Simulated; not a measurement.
# C3H7ClSi: a spread of methods and bases, part 2 of 2

Gaussian basis; the settings change from run to run. The steps go on from the part before.

## (9) BHLYP/6-31G

Options: atoms shaken by 0.08 Å, a grid of angular degree 23, the search for lower states set to off.

in.yaml

```yaml
crystal:
  periodic: [false, false, false]
  atoms:
    - {symbol: C, position_ang: [1.108010, 1.582855, 1.353708]}
    - {symbol: C, position_ang: [0.789610, 0.342688, 0.825534]}
    - {symbol: Cl, position_ang: [2.244539, -0.735213, 0.613309]}
    - {symbol: Si, position_ang: [-0.867222, -0.320316, 0.027152]}
    - {symbol: C, position_ang: [-0.414658, -0.906069, -1.573579]}
    - {symbol: H, position_ang: [2.045083, 1.956255, 1.654592]}
    - {symbol: H, position_ang: [0.102735, 2.113346, 1.405093]}
    - {symbol: H, position_ang: [-1.137170, -1.365173, 1.247755]}
    - {symbol: H, position_ang: [-1.748622, 0.665231, 0.350765]}
    - {symbol: H, position_ang: [-0.407630, -0.201255, -2.280170]}
    - {symbol: H, position_ang: [0.178245, -1.590504, -1.693934]}
    - {symbol: H, position_ang: [-1.595096, -1.356545, -1.746140]}
basis:
  gaussian: {orbitals: 6-31G, final_grid: {core_spheres: 8, valence_spheres: 7, degree: 23}}
hamiltonian: {xc: {name: BHLYP}}
scf: {lower_state_search: off}
output: {forces: true}
```

The run is started by

```
> dft run in.yaml --threads 4 --pin off --events-out ev --progress --plain --max-ram 10444MiB
```

Output:

```text
Functional definition: BHLYP
  name "BHLYP"
  cite "Becke, J. Chem. Phys. 98, 1372 (1993) doi:10.1063/1.464304"
  cite "Becke, Phys. Rev. A 38, 3098 (1988) doi:10.1103/PhysRevA.38.3098"
  cite "Lee, Yang & Parr, Phys. Rev. B 37, 785 (1988) doi:10.1103/PhysRevB.37.785"
  parameter a = 0.5
  exchange = (1 - a)*b88_x + a*exact_x
  correlation = lyp_c
these checks for a lower state are left out or cut short: stability, starts, cluster_reference, orbital_swaps, neighbouring_geometries, increment
886 factors; integrals over basis functions are off by at most 2.5e-4 eV
mean field evaluation 1: about -23612.4226 eV, gradient 3.8e1 eV
mean field evaluation 2: about -23613.5814 eV, gradient 3.1e1 eV
mean field evaluation 4: about -23616.1405 eV, gradient 2.2e0 eV
mean field evaluation 8: about -23616.6248 eV, gradient 2.0e-1 eV
mean field evaluation 16: about -23616.6250 eV, gradient 2.0e-5 eV
mean field -23616.62500497 eV, -867.8949610094 hartree, gradient 3.2e-6 eV, S^2 0.000000; 0 other end points of the search recorded, 0 dependent functions left out
the calculation of the forces begins
reference -23616.62516908 eV, -867.8949670403 hartree; 28, 28 occupied and 39, 39 virtual orbitals, 886 factors
Total energy: -23616.62516908 eV, -867.8949670403 hartree
Atom 0 at     1.108010     1.582855     1.353708 Å, force    -5.014133    -2.883644    -1.802361 eV/Å
Atom 1 at     0.789610     0.342688     0.825534 Å, force     1.570497     3.318728     0.837592 eV/Å
Atom 2 at     2.244539    -0.735213     0.613309 Å, force     0.295970    -0.779692    -0.187280 eV/Å
Atom 3 at    -0.867222    -0.320316     0.027152 Å, force     3.759523    -1.848921     5.594338 eV/Å
Atom 4 at    -0.414658    -0.906069    -1.573579 Å, force   -11.510395     2.968550     1.039278 eV/Å
Atom 5 at     2.045083     1.956255     1.654592 Å, force     0.584071     0.280712     0.326066 eV/Å
Atom 6 at     0.102735     2.113346     1.405093 Å, force     2.141723     0.341789     0.408408 eV/Å
Atom 7 at    -1.137170    -1.365173     1.247755 Å, force    -0.076064     0.527412    -1.877326 eV/Å
Atom 8 at    -1.748622     0.665231     0.350765 Å, force    -2.218132     2.283281    -0.208833 eV/Å
Atom 9 at    -0.407630    -0.201255    -2.280170 Å, force     0.625569     2.859322    -2.711364 eV/Å
Atom 10 at     0.178245    -1.590504    -1.693934 Å, force     6.665215    -7.501150    -1.011281 eV/Å
Atom 11 at    -1.595096    -1.356545    -1.746140 Å, force     3.176156     0.433614    -0.407237 eV/Å
Dipole moment:    -0.570628     0.260402    -0.382970 e Å
Checks for a lower state left out: stability, starts, cluster_reference, orbital_swaps, neighbouring_geometries, increment
```

Run time: 0.65 s. Hardware: 4 threads of Arm Neoverse V2, shared host.

Largest force 11.932 eV/Å, dipole 3.53 D.

## (10) LC-wPBE/def2-TZVPP

This run has charge +1, multiplicity 2.

in.yaml

```yaml
crystal:
  periodic: [false, false, false]
  atoms:
    - {symbol: C, position_ang: [1.038616, 1.530399, 1.301119]}
    - {symbol: C, position_ang: [0.849350, 0.312322, 0.812231]}
    - {symbol: Cl, position_ang: [2.195062, -0.791971, 0.691811]}
    - {symbol: Si, position_ang: [-0.781108, -0.380670, 0.201529]}
    - {symbol: C, position_ang: [-0.644866, -0.911126, -1.580707]}
    - {symbol: H, position_ang: [2.007153, 1.882202, 1.639831]}
    - {symbol: H, position_ang: [0.198184, 2.212030, 1.372584]}
    - {symbol: H, position_ang: [-1.145192, -1.537850, 1.061407]}
    - {symbol: H, position_ang: [-1.791762, 0.697959, 0.376601]}
    - {symbol: H, position_ang: [-0.398403, -0.061953, -2.221543]}
    - {symbol: H, position_ang: [0.137364, -1.664745, -1.693830]}
    - {symbol: H, position_ang: [-1.587200, -1.341797, -1.927032]}
basis:
  gaussian: {orbitals: def2-TZVPP}
total_charge: 1
magnetization: {spin_polarized: true, initial_magnetization: 1}
hamiltonian: {xc: {name: LC-wPBE}}
output: {forces: true}
```

Same command.

Output:

```text
Functional definition: LC-wPBE
  name "LC-wPBE"
  cite "Vydrov & Scuseria, J. Chem. Phys. 125, 234109 (2006) doi:10.1063/1.2409292"
  cite "Heyd & Scuseria, J. Chem. Phys. 120, 7274 (2004) doi:10.1063/1.1668634"
  cite "Ernzerhof & Perdew, J. Chem. Phys. 109, 3313 (1998) doi:10.1063/1.476928"
  cite "Perdew, Burke & Ernzerhof, Phys. Rev. Lett. 77, 3865 (1996) doi:10.1103/PhysRevLett.77.3865"
  parent pbe
  parameter omega = 0.4/bohr
  exchange = pbe_x_sr(omega) + exact_x_lr(omega)
  correlation = pbe_c
1535 factors; their error is unknown
463 factors; integrals over basis functions are off by at most 2.6e-5 eV
mean field evaluation 1: about -23602.9352 eV, gradient 3.7e1 eV
mean field evaluation 2: about -23605.6991 eV, gradient 2.7e1 eV
mean field evaluation 4: about -23609.1528 eV, gradient 2.1e0 eV
mean field evaluation 8: about -23609.2175 eV, gradient 2.4e-1 eV
mean field evaluation 16: about -23609.1771 eV, gradient 8.3e-3 eV
mean field evaluation 32: about -23609.0271 eV, gradient 2.0e0 eV
mean field -23609.17711525 eV, -867.6212561103 hartree, gradient 5.6e-5 eV, S^2 0.762632; 2 other end points of the search recorded, 0 dependent functions left out
the calculation of the forces begins
reference -23609.17711525 eV, -867.6212561106 hartree; 28, 27 occupied and 247, 248 virtual orbitals, 1535 factors
Total energy: -23609.17711525 eV, -867.6212561106 hartree
Atom 0 at     1.038616     1.530399     1.301119 Å, force     0.968659     3.062472     1.344860 eV/Å
Atom 1 at     0.849350     0.312322     0.812231 Å, force     1.462475    -4.708703    -1.388872 eV/Å
Atom 2 at     2.195062    -0.791971     0.691811 Å, force    -1.686616     1.835564     0.321760 eV/Å
Atom 3 at    -0.781108    -0.380670     0.201529 Å, force    -1.808786    -0.727052    -0.829154 eV/Å
Atom 4 at    -0.644866    -0.911126    -1.580707 Å, force     0.456187     0.208116     0.160551 eV/Å
Atom 5 at     2.007153     1.882202     1.639831 Å, force     0.053884     0.046382     0.033677 eV/Å
Atom 6 at     0.198184     2.212030     1.372584 Å, force    -0.041139     0.047748     0.003934 eV/Å
Atom 7 at    -1.145192    -1.537850     1.061407 Å, force     0.342914     0.209530     0.111186 eV/Å
Atom 8 at    -1.791762     0.697959     0.376601 Å, force     0.354565     0.026374     0.113339 eV/Å
Atom 9 at    -0.398403    -0.061953    -2.221543 Å, force    -0.052490    -0.078236    -0.005785 eV/Å
Atom 10 at     0.137364    -1.664745    -1.693830 Å, force    -0.084850     0.004860    -0.044474 eV/Å
Atom 11 at    -1.587200    -1.341797    -1.927032 Å, force     0.035198     0.072947     0.178977 eV/Å
Dipole moment:     0.205694     0.644357     0.306491 e Å
```

Wall time 11 s (4 threads of Arm Neoverse V2, shared host); peak memory 0.72 GiB.

Largest force 5.122 eV/Å, ⟨S²⟩ 0.763.

## (11) The runs in one table

| level | charge | multiplicity | geometry | functions | energy (eV) | time |
| --- | --- | --- | --- | --- | --- | --- |
| revPBE/aug-pcseg-2 | 0 | 1 | relaxed | 399 | -23673.230 | 14 s |
| B3LYP/def2-mTZVPP | 0 | 3 | relaxed | 146 | -23624.166 | 13 s |
| wB97M-V/cc-pVDZ | -1 | 2 | relaxed, point charge | 113 | -23623.754 | 14 s |
| BLYP/6-31++G** | -1 | 2 | relaxed | 145 | -23621.846 | 2.5 s |
| BLYP/def2-TZVP | 0 | 1 | relaxed | 209 | -23625.692 | 9.5 s |
| B2PLYP/pcseg-2 | 0 | 1 | relaxed | 256 | -23617.225 | 16 s |
| RPBE/cc-pVDZ | 0 | 1 | shaken | 113 | -23621.325 | 3.5 s |
| BHLYP/6-31G | 0 | 1 | shaken | 67 | -23616.625 | 0.65 s |
| LC-wPBE/def2-TZVPP | 1 | 2 | relaxed | 275 | -23609.177 | 11 s |

## (12) What came out

What follows sums up all 2 parts.

```
                                         quantity                 value
                                             runs                     9
                                         quickest   BHLYP/6-31G, 0.65 s
                                          slowest  B2PLYP/pcseg-2, 16 s
spread of total energies, same state and geometry               56.0 eV
                  dipole, same state and geometry        1.26 to 1.37 D
```

In words: B2PLYP/pcseg-2 took 25 times as long as BHLYP/6-31G. The jobs differ in tasks and options as well as level. The totals spread over 56 eV; they can't be compared across methods or bases. Some of these runs are scalar-relativistic and others not, which shifts the totals of all-electron atoms past neon by several eV an atom and more; core potentials, where a basis has them, take the core out of the total altogether. At the PBE0-D4/def2-TZVP geometry and in the same state, the sound runs without point charges leave forces up to 0.62 eV/Å (revPBE/aug-pcseg-2), against 11.9 eV/Å where the atoms were moved.
